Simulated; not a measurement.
# SiF4: reading failed and doubtful runs

2 inputs were typed for SiF4. Each is run as it stands; the log then has to tell whether the result can be used.

Method: the settings change from run to run; program: unnamed code, Gaussian basis.

### Step 1. The molecule

An earlier PBE-D4/def2-SVP relaxation fixed the geometry.

5 atoms, charge 0, spin multiplicity 1.

Atoms are counted from 1 here; the program's logs count them from 0.

Bond lengths: Si1–F2 1.603 Å, Si1–F3 1.603 Å, Si1–F4 1.603 Å, Si1–F5 1.603 Å. Angles: F2–Si1–F3 109.5°, F2–Si1–F4 109.5°, F2–Si1–F5 109.5°, F3–Si1–F4 109.5°, F3–Si1–F5 109.5°, F4–Si1–F5 109.5°.

### Step 2. Try 1

The input, in.yaml:

```yaml
crystal:
  periodic: [false, false, false]
  atoms:
    - {symbol: Si, position_ang: [0.000021, -0.000009, 0.000008]}
    - {symbol: F, position_ang: [0.010576, -0.017921, 1.602601]}
    - {symbol: F, position_ang: [1.507535, 0.010469, -0.544076]}
    - {symbol: F, position_ang: [-0.762824, 1.312228, -0.514633]}
    - {symbol: F, position_ang: [-0.755298, -1.304767, -0.543909]}
basis:
  gaussian: {orbitals: x2c-TZVPPall, fitting: {mean_field: def2-universal-jkfit}}
total_charge: -1
magnetization: {spin_polarized: true, initial_magnetization: 1}
hamiltonian: {xc: {name: B2PLYP}, dispersion: rvv10}
scf: {lower_state_search: off}
output: {forces: true}
```

The run is started by

```sh
$ dft run in.yaml --threads 4 --pin off --events-out ev --progress --plain --max-ram 3916MiB
```

Log:

```text
Error: invalid value for `hamiltonian.dispersion`: this functional's text states its nonlocal part
```

It took 0.05 s on 4 threads of Arm Neoverse V1, shared host.

What is wrong: The program refused the input. The dispersion term doesn't go with the functional. It also asks for charge -1 and multiplicity 2, another species or state than the molecule above. Cure: leave the dispersion key out, or pick one that has parameters for this functional, and set charge and spin to those of the species named.

### Step 3. Try 2

The input, in.yaml:

```yaml
crystal:
  periodic: [false, false, false]
  atoms:
    - {symbol: Si, position_ang: [0.054390, -0.072453, -0.102623]}
    - {symbol: F, position_ang: [-0.052175, 0.007533, 1.709723]}
    - {symbol: F, position_ang: [1.597886, 0.160167, -0.477679]}
    - {symbol: F, position_ang: [-0.847119, 1.347051, -0.573877]}
    - {symbol: F, position_ang: [-0.886887, -1.217516, -0.585506]}
basis:
  gaussian: {orbitals: def2-TZVP, fitting: {mean_field: def2-universal-jkfit}}
total_charge: -1
magnetization: {spin_polarized: true, initial_magnetization: 1}
hamiltonian: {xc: {name: LC-wPBE}}
scf: {omitted_lower_state_checks: [starts]}
relax: {f_tol: 0.001, max_steps: 3}
output: {forces: true}
```

Same command.

Log:

```text
Functional definition: LC-wPBE
  name "LC-wPBE"
  cite "Vydrov & Scuseria, J. Chem. Phys. 125, 234109 (2006) doi:10.1063/1.2409292"
  cite "Heyd & Scuseria, J. Chem. Phys. 120, 7274 (2004) doi:10.1063/1.1668634"
  cite "Ernzerhof & Perdew, J. Chem. Phys. 109, 3313 (1998) doi:10.1063/1.476928"
  cite "Perdew, Burke & Ernzerhof, Phys. Rev. Lett. 77, 3865 (1996) doi:10.1103/PhysRevLett.77.3865"
  parent pbe
  parameter omega = 0.4/bohr
  exchange = pbe_x_sr(omega) + exact_x_lr(omega)
  correlation = pbe_c
these checks for a lower state are left out or cut short: starts
436 factors; integrals over basis functions are off by at most 1.6e0 eV
436 factors; integrals over basis functions are off by at most 4.5e-6 eV
mean field evaluation 1: about -18745.7980 eV, gradient 1.9e1 eV
mean field evaluation 2: about -18746.2329 eV, gradient 2.1e1 eV
mean field evaluation 4: about -18747.3407 eV, gradient 1.1e0 eV
mean field evaluation 8: about -18747.3697 eV, gradient 1.6e-1 eV
mean field evaluation 16: about -18747.3707 eV, gradient 7.7e-4 eV
mean field -18747.37065411 eV, -688.9531641143 hartree, gradient 4.5e-5 eV, S^2 0.752852; 0 other end points of the search recorded, 0 dependent functions left out
the calculation of the forces begins
reference -18747.37065412 eV, -688.9531641146 hartree; 26, 25 occupied and 135, 136 virtual orbitals, 436 factors
relax step   1: F+E_penalty+E_count = -18747.37065411 eV  Δ(F+E_penalty+E_count) = +0.000e0 eV  max|allowed force component| = 3.023e0 eV/Å  Δτ_max = 0.0000 Å  (36 SCF iters, accepted)
these checks for a lower state are left out or cut short: starts, cluster_reference, orbital_swaps, neighbouring_geometries, increment
436 factors; integrals over basis functions are off by at most 1.6e0 eV
436 factors; integrals over basis functions are off by at most 5.3e-6 eV
mean field -18748.07307638 eV, -688.9789776565 hartree, gradient 4.4e-5 eV, S^2 0.752324; 0 other end points of the search recorded, 0 dependent functions left out
the calculation of the forces begins
reference -18748.07307638 eV, -688.9789776568 hartree; 26, 25 occupied and 135, 136 virtual orbitals, 436 factors
relax step   2: F+E_penalty+E_count = -18748.07307638 eV  Δ(F+E_penalty+E_count) = -7.024e-1 eV  max|allowed force component| = 3.143e0 eV/Å  Δτ_max = 0.1382 Å  (40 SCF iters, accepted)
these checks for a lower state are left out or cut short: starts, cluster_reference, orbital_swaps, neighbouring_geometries, increment
436 factors; integrals over basis functions are off by at most 1.6e0 eV
436 factors; integrals over basis functions are off by at most 5.1e-6 eV
mean field evaluation 32: about -18748.6195 eV, gradient 2.5e-5 eV
mean field -18748.61954993 eV, -688.9990601890 hartree, gradient 4.0e-5 eV, S^2 0.751943; 0 other end points of the search recorded, 0 dependent functions left out
the calculation of the forces begins
reference -18748.61954993 eV, -688.9990601892 hartree; 26, 25 occupied and 135, 136 virtual orbitals, 436 factors
relax step   3: F+E_penalty+E_count = -18748.61954993 eV  Δ(F+E_penalty+E_count) = -5.465e-1 eV  max|allowed force component| = 1.822e0 eV/Å  Δτ_max = 0.1951 Å  (34 SCF iters, accepted)
Error: geometry relaxation did not converge after 3 steps: max|allowed force component| = 1.82e0 eV/Å (threshold 1.0e-3). Raise `relax.max_steps` over both its present limit and 3, loosen `relax.f_tol`, or start from a geometry closer to equilibrium. Where this run's directory can be resumed (`checkpoint.write`), a resume goes on for up to `relax.max_steps` more
```

Wall time 6.5 s (4 threads of Arm Neoverse V1, shared host).

What is wrong: It stopped unconverged. The relaxation is allowed too few steps for its threshold. The start was also shaken off the relaxed geometry, so there is far to go. It also asks for charge -1 and multiplicity 2, another species or state than the molecule above. Its coordinates are also moved off the relaxed structure. Cure: raise relax.max_steps, and set charge and spin to those of the species named.

### Step 4. Summary

```
try                level          ended                                                      cause    time
  1  B2PLYP/x2c-TZVPPall        refused         the dispersion term doesn't go with the functional  0.05 s
  2    LC-wPBE/def2-TZVP  not converged  the relaxation is allowed too few steps for its threshold   6.5 s
```

1 refused, 1 not converged. A refusal costs next to no computing time.
